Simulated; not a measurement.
# CO2: under pressure, part 4 of 4

Aim: for CO2, put it under pressure.

DFT PBEsol, scalar-relativistic, plane waves, PAW.

### Step 5. Phonons at Γ at 15 GPa

input.yaml reads:

```yaml
crystal:
  lattice:
    - [-1.8801805517, 1.8801805517, 2.9476149304]
    - [1.8801805517, -1.8801805517, 2.9476149304]
    - [1.8801805517, 1.8801805517, -2.9476149304]
  atoms:
    - { symbol: C, position: [0.0, 0.0, 0.0] }
    - { symbol: C, position: [0.75, 0.25, 0.5] }
    - { symbol: O, position: [0.375, 0.3077136108, 0.4327136108] }
    - { symbol: O, position: [0.6922863892, 0.125, 0.0672863892] }
    - { symbol: O, position: [0.875, 0.9422863892, 0.5672863892] }
    - { symbol: O, position: [0.0577136108, 0.625, 0.9327136108] }
basis:
  ecutwfc: 420
kpoints:
  mp_grid: { grid: [8, 8, 8] }
hamiltonian:
  xc: pbesol
scf:
  occupations: { method: fixed }
output:
  eigenvalues: true
phonons:
  method: dfpt
  dielectric: true
  rigid_motions: translations
  eigenvectors: true
```

The run is started by

```
dft run input.yaml --threads 4 --pin off --max-ram 10240MiB --backend cpu --events-out ev --progress --plain --runs-dir out
```

What it wrote:

```text
Warning: RAYON_NUM_THREADS=4 ignored (pool sized by the plan → 4); use --threads N
Engine: dft, x86_64-unknown-linux-gnu
Pseudopotentials: kind: paw
Pseudopotential: C, paw, valence charge 4, recommended cutoff 420 eV (normal), C.paw
Pseudopotential: O, paw, valence charge 6, recommended cutoff 420 eV (normal), O.paw
Functional definition: PBEsol
  exchange = pbesol_x
  correlation = pbesol_c
Crystal: 6 atoms, lattice volume = 41.680 Å³
Basis set: ecut = 420 eV, 813 PW (Γ), exchange–correlation on 64×64×64 points (8 copies of the dense FFT grid, shifted against one another)
Bands: 22, of which v1, the nominal top of the filled ones, is band 16 counted from 1 (15 counted from 0)
Symmetry: 8 space group operations
k-points: 260 of 512 (irreducible under 1 space group operation, time reversal used)
Non-local potential: C, projectors of the file, l = 0: 2, l = 1: 2, l = 2: 1
Non-local potential: O, projectors of the file, l = 0: 2, l = 1: 2, l = 2: 1
PAW form: soft (Blöchl's): semilocal exchange-correlation on the pseudo side does not see the compensation charge
PAW frozen core: C, regenerated for the run's functional, and the local potential with it (the file was generated under x = pbe(κ = 0.804, μ = 0.2195149727645171), c = pbe(β = 0.06672455060314922))
PAW frozen core: O, regenerated for the run's functional, and the local potential with it (the file was generated under x = pbe(κ = 0.804, μ = 0.2195149727645171), c = pbe(β = 0.06672455060314922))
PAW one-centre angular grid: C, 110 points (default); XC on 64 Gauss nodes
PAW one-centre angular grid: O, 110 points (default); XC on 64 Gauss nodes
Initial density: superposition of atomic densities (neutral atoms: chi_scale 0, normalization atom), corrected by the library's trained network
Initial wavefunctions: pseudopotential atomic-orbital guess
Functional: x = pbesol(κ = 0.804, μ = 0.12345679012345678), c = pbesol(β = 0.046)
SCF iter   1: F=—  HF=-2732.526059 eV  |F-HF|=—  |Δ(HF+E_count)|=         —  Δρ=1.12e-2  dr2=3.15e-2  ethr=1.77e-3  ⟨swp⟩=5.0  Hψ=21879  notcnv=0  defer=1011
preconditioner: auto → none  [insulator: Δε(μ)=7.588 eV  Ē_g=19.774 eV  n_scr=14 (ndim 8)  ℏωp=32.5 eV  f_vac=0.001  ε∞_Penn≈3.7]
SCF iter   2: F=—  HF=-2732.517394 eV  |F-HF|=—  |Δ(HF+E_count)|=   8.67e-3  Δρ=3.03e-3  dr2=2.15e-3  ethr=9.85e-5  ⟨swp⟩=2.8  Hψ=12178  notcnv=0  defer=1033
SCF iter   3: F=—  HF=-2732.517321 eV  |F-HF|=—  |Δ(HF+E_count)|=   7.29e-5  Δρ=1.24e-3  dr2=2.78e-4  ethr=6.71e-6  ⟨swp⟩=2.0  Hψ=9480  notcnv=0  defer=1037
SCF iter   4: F=—  HF=-2732.517404 eV  |F-HF|=—  |Δ(HF+E_count)|=   8.34e-5  Δρ=3.94e-4  dr2=1.42e-5  ethr=8.69e-7  ⟨swp⟩=2.0  Hψ=8381  notcnv=0  defer=965
SCF iter   5: F=—  HF=-2732.517438 eV  |F-HF|=—  |Δ(HF+E_count)|=   3.45e-5  Δρ=4.28e-5  dr2=2.12e-7  ethr=4.43e-8  ⟨swp⟩=2.1  Hψ=9195  notcnv=0  defer=459
SCF iter   6: F=—  HF=-2732.517438 eV  |F-HF|=—  |Δ(HF+E_count)|=   1.12e-7  Δρ=5.29e-6  dr2=3.41e-9  ethr=6.63e-10  ⟨swp⟩=2.3  Hψ=8909  notcnv=0  defer=459
SCF iter   7: F=-2732.517438 eV  HF=-2732.517438 eV  |F-HF|=6.82e-12  |Δ(HF+E_count)|=   6.53e-9  Δρ=3.79e-7  dr2=3.72e-11  ethr=1.00e-12  ⟨swp⟩=11.9  Hψ=40223  notcnv=0
SCF 1 converged in 7 iterations: F = -2732.517438 eV  dr2 = 3.72e-11
NSCF: frozen V_eff on 3 k-points
DFPT response loops at Γ: preconditioner auto → none (the input reference at scf.mixing.eps_inf says where Resta's filter doesn't serve); β = 0.50; Broyden in place of MSR1
SCF converged after 7 iterations
Free energy (F): -2732.517438 eV
Harris-Foulkes:  -2732.517438 eV  (|F-HF|=6.82e-12)
Internal energy: -2732.517438 eV  (E = F + TS)
E sigma→0 (E₀):  -2732.517438 eV
Fermi energy:    6.642245 eV
--- Per-component energies (eV) ---
  E_band       = -72.136788
  E_kinetic    = 889.556645
  E_local      = -1596.402044  (includes V_loc(G=0)·N_el)
  E_nonlocal   = 247.046220
  E_hartree    = 518.910832
  E_xc         = -385.529765
  E_vxc        = -491.090533  (∫ρ·V_xc dr)
  E_paw        = -802.343521  (= ΣΔE_a)
  E_vpaw       = -159.078732  (= ΣTr[D̂ρ^β])
  E_aug_tail   = 0.010106  (compensation charges beyond the density's cutoff)
  E_ewald      = -1603.949263
  E_core_change = 0.183353  (= ΣΔE_core)
  E_smearing   = -0.000000  (= −TS)
  E_closure    = 0.000000  (closes the sum)
  Σ components = -2732.517438   (vs F -2732.517438, Δ=0.00e0)
--- Band table (eV; the first three rows and the last of 260) ---
  k-point 0: bands = ["-18.1419", "-12.5088", "-12.5088", "-11.7959", "-7.9865", "-3.4434", "-3.4434", "-2.0682", "1.6819", "2.2982", "3.7293", "5.0186", "5.0186", "5.9165", "5.9165", "6.3515", "14.2905", "16.6962", "16.6962", "16.9548", "19.0688", "19.9603"]
  k-point 1: bands = ["-17.9815", "-12.8999", "-12.5676", "-11.8966", "-7.6320", "-3.6949", "-3.2200", "-1.8300", "1.4766", "2.6328", "3.9119", "5.0138", "5.1443", "5.5085", "5.8130", "6.1131", "14.6018", "16.6909", "16.7817", "17.2965", "19.1269", "19.9469"]
  k-point 2: bands = ["-17.5143", "-13.7762", "-12.6921", "-12.1811", "-6.8312", "-4.1879", "-2.6395", "-1.3808", "1.0711", "3.3062", "4.0303", "4.3141", "5.3878", "5.4588", "5.6541", "5.8901", "15.1687", "16.6603", "17.2531", "17.5184", "19.0833", "19.5631"]
  k-point 259: bands = ["-15.9163", "-15.9163", "-12.8447", "-12.8447", "-4.0394", "-4.0394", "-1.9652", "-1.9652", "2.7006", "2.7006", "3.5195", "3.5195", "3.6606", "3.6606", "6.5596", "6.5596", "15.6000", "15.6000", "17.8837", "17.8837", "18.5238", "18.5238"]
--- Phonons (Γ-DFPT): 5 representative perturbations + reference, on 260 of 512 k-points (Σ response iterations 18) ---
  k mesh reduced under 1 symmetry operation, with k and −k counted as one. Each operation leaves every solved perturbation unchanged. A smaller set is not considered because the run solves the response to a homogeneous field
  ASR residual: 2.049e-4 → 0.000e0 eV/Å²; symmetrization residual: 1.174e-6 eV/Å²
  ASR residual per site (eV/Å²): 3.97e-5 3.97e-5 2.05e-4 2.05e-4 2.05e-4 2.05e-4
  Γ frequencies (cm⁻¹): 0.00 0.00 0.00 386.64 386.64 572.07 704.78 718.27 830.72 868.07 868.07 970.33 970.33 979.27 1112.31 1121.77 1121.77 1148.26
  ε∞ (high-frequency dielectric tensor):
        3.291985     0.000000    -0.000000
        0.000000     3.291985     0.000000
        0.000000     0.000000     3.284987
  ε⁰ (static dielectric tensor: ions relaxed, cell fixed):
        5.877901     0.000000     0.000000
        0.000000     5.877901     0.000000
        0.000000     0.000000     6.166159
  ε⁰ − ε∞ (ionic part):
        2.585916     0.000000     0.000000
        0.000000     2.585916     0.000000
        0.000000     0.000000     2.881172
  softest optical mode at Γ: 386.64 cm⁻¹; the repairs (sum rule, projections) moved no ω² at Γ by more than (2.19 cm⁻¹)²
  Born effective charges Z* (e; rows j = field, columns β = displacement):
    site 0:
         2.81928   -0.68720    0.00000
         0.68720    2.81928   -0.00000
        -0.00000   -0.00000    2.81211
    site 1:
         2.81928    0.68720    0.00000
        -0.68720    2.81928   -0.00000
         0.00000   -0.00000    2.81211
    site 2:
        -0.92955   -0.00000    0.00000
        -0.00000   -1.88973   -0.80484
         0.00000   -0.68840   -1.40606
    site 3:
        -1.88973   -0.00000    0.80484
        -0.00000   -0.92955   -0.00000
         0.68840    0.00000   -1.40606
    site 4:
        -0.92955   -0.00000    0.00000
        -0.00000   -1.88973    0.80484
         0.00000    0.68840   -1.40606
    site 5:
        -1.88973   -0.00000   -0.80484
        -0.00000   -0.92955   -0.00000
        -0.68840   -0.00000   -1.40606
  Z* charge neutrality: 5.896e-6 e pre-enforcement
  k-mesh period / interband length: 31.8 Å / 1.05 Å = 30.30 at k = (0.0000, 0.0000, 0.0000), direct gap 7.939 eV — 14 or more, which is no proof of convergence
  optical modes at Γ without the LO–TO term, one row a degenerate level:
      ω (cm⁻¹)  modes    IR ((D/Å)²/amu)
        386.64      2             0.6155
        572.07      1             0.0000
        704.78      1             0.0000
        718.27      1            11.0362
        830.72      1             0.0000
        868.07      2             3.5953
        970.33      2            77.8299
        979.27      1            33.4800
       1112.31      1             0.0000
       1121.77      2            11.9749
       1148.26      1             0.0000
  optical modes at Γ + LO–TO along q̂ = [1.0000, 0.0000, 0.0000]:
      ω (cm⁻¹)  modes    IR ((D/Å)²/amu)
        386.64      1             0.3078
        389.88      1             0.0854
        572.07      1             0.0000
        704.78      1             0.0000
        718.27      1            11.0362
        830.72      1             0.0000
        868.07      1             1.7977
        871.63      1             0.0863
        970.33      1            38.9149
        979.27      1            33.4800
       1092.96      1             1.9820
       1112.31      1             0.0000
       1121.77      1             5.9874
       1148.26      1             0.0000
       1314.28      1            44.8541
  optical modes at Γ + LO–TO along q̂ = [0.0000, 1.0000, 0.0000]:
      ω (cm⁻¹)  modes    IR ((D/Å)²/amu)
        386.64      1             0.3078
        389.88      1             0.0854
        572.07      1             0.0000
        704.78      1             0.0000
        718.27      1            11.0362
        830.72      1             0.0000
        868.07      1             1.7977
        871.63      1             0.0863
        970.33      1            38.9149
        979.27      1            33.4800
       1092.96      1             1.9820
       1112.31      1             0.0000
       1121.77      1             5.9874
       1148.26      1             0.0000
       1314.28      1            44.8541
  optical modes at Γ + LO–TO along q̂ = [0.0000, 0.0000, 1.0000]:
      ω (cm⁻¹)  modes    IR ((D/Å)²/amu)
        386.64      2             0.6155
        572.07      1             0.0000
        704.78      1             0.0000
        766.44      1             1.7170
        830.72      1             0.0000
        868.07      2             3.5953
        970.33      2            77.8299
       1112.31      1             0.0000
       1121.77      2            11.9749
       1148.26      1             0.0000
       1257.34      1            42.7992
```

Run time: 58 s. Hardware: 4 threads of Intel Xeon Platinum 8259CL at 2.50GHz (Skylake/Cascade Lake), shared host; peak memory 1.2 GiB.

The optical modes at Γ, the three translations left out and without the macroscopic field of LO modes (i: imaginary):

```csv
cm⁻¹,meV,modes,IR intensity ((D/Å)²/amu)
387,47.9,2,0.62
572,70.9,1,0.00
705,87.4,1,0.00
718,89.1,1,11.04
831,103.0,1,0.00
868,107.6,2,3.60
970,120.3,2,77.83
979,121.4,1,33.48
1112,137.9,1,0.00
1122,139.1,2,11.97
1148,142.4,1,0.00
```

Diagonal Born charges in e, distinct sites:

```csv
atom,Z*xx,Z*yy,Z*zz,mean
C1,2.82,2.82,2.81,2.82
O3,-0.93,-1.89,-1.41,-1.41
```

Each polar mode adds Δε = (4.92064×10⁷/V)·S/ν² along z (S its oscillator strength in e²/amu, ν in cm⁻¹, V = 41.68 Å³):

```csv
ν (cm⁻¹),S_zz,Δε
718.3,0.4784,1.09
979.3,1.4512,1.79
```

The sum is 2.88; with ε∞,zz = 3.29 that makes 6.17, and the run's static tensor has 6.17.

For a wave vector along z the longitudinal modes lie at 766, 1257 cm⁻¹. The Lyddane–Sachs–Teller product Π(ν_LO/ν_TO)² = 1.88 matches ε0/ε∞ = 1.88.

### Step 6. The pressures side by side

– marks what wasn't computed in this session; modes, where two pressures or more have them, stand by rank, without the LO field. With fixed occupations a gap that closes under pressure can go unseen.

|  | 0 GPa | 5 GPa | 15 GPa |
| --- | --- | --- | --- |
| volume (Å³/atom) | 7.59 | 7.35 | 6.95 |
| gap on the mesh (eV) | 7.65 | 7.66 | 7.65 |
| ε∞, mean | 3.22 | 3.24 | 3.29 |
| ε0, mean | 6.4 | 6.2 | 6.0 |
| mode 1 (cm⁻¹) | 345 | 359 | 387 |
| mode 3 (cm⁻¹) | 534 | 547 | 572 |
| mode 4 (cm⁻¹) | 643 | 665 | 705 |
| mode 5 (cm⁻¹) | 684 | 698 | 718 |
| mode 6 (cm⁻¹) | 786 | 803 | 831 |
| mode 7 (cm⁻¹) | 848 | 858 | 868 |
| mode 9 (cm⁻¹) | 879 | 913 | 970 |
| mode 11 (cm⁻¹) | 898 | 929 | 979 |
| mode 12 (cm⁻¹) | 1059 | 1083 | 1112 |
| mode 13 (cm⁻¹) | 1059 | 1083 | 1122 |
| mode 14 (cm⁻¹) | 1077 | 1090 | 1122 |
| mode 15 (cm⁻¹) | 1092 | 1112 | 1148 |

### Step 7. Summary of results

This closing draws on all 4 parts.

| quantity | value |
| --- | --- |
| optical modes at Γ (without the LO field) at 5 GPa | 359 to 1112 cm⁻¹ |
| ε∞, principal values at 5 GPa | 3.23, 3.25, 3.25 |
| optical modes at Γ (without the LO field) at 15 GPa | 387 to 1148 cm⁻¹ |
| ε∞, principal values at 15 GPa | 3.29 |
| volume at 15 GPa | 0.915 of that at rest |

In words: All optical modes at Γ at 5 GPa are real, so no distortion that keeps the cell lowers the energy to second order; that says nothing of other wave vectors. At 15 GPa the volume is 8.5 % smaller. The gap on the mesh stays at 7.65 eV. From 0 to 15 GPa the highest mode moves by +57 cm⁻¹ and the lowest goes from 345 to 387 cm⁻¹. Other phases may be more stable at such pressures.

The gaps are Kohn-Sham values of a semilocal functional, not quasiparticle or optical gaps. Such gaps usually fall short of the measured ones.
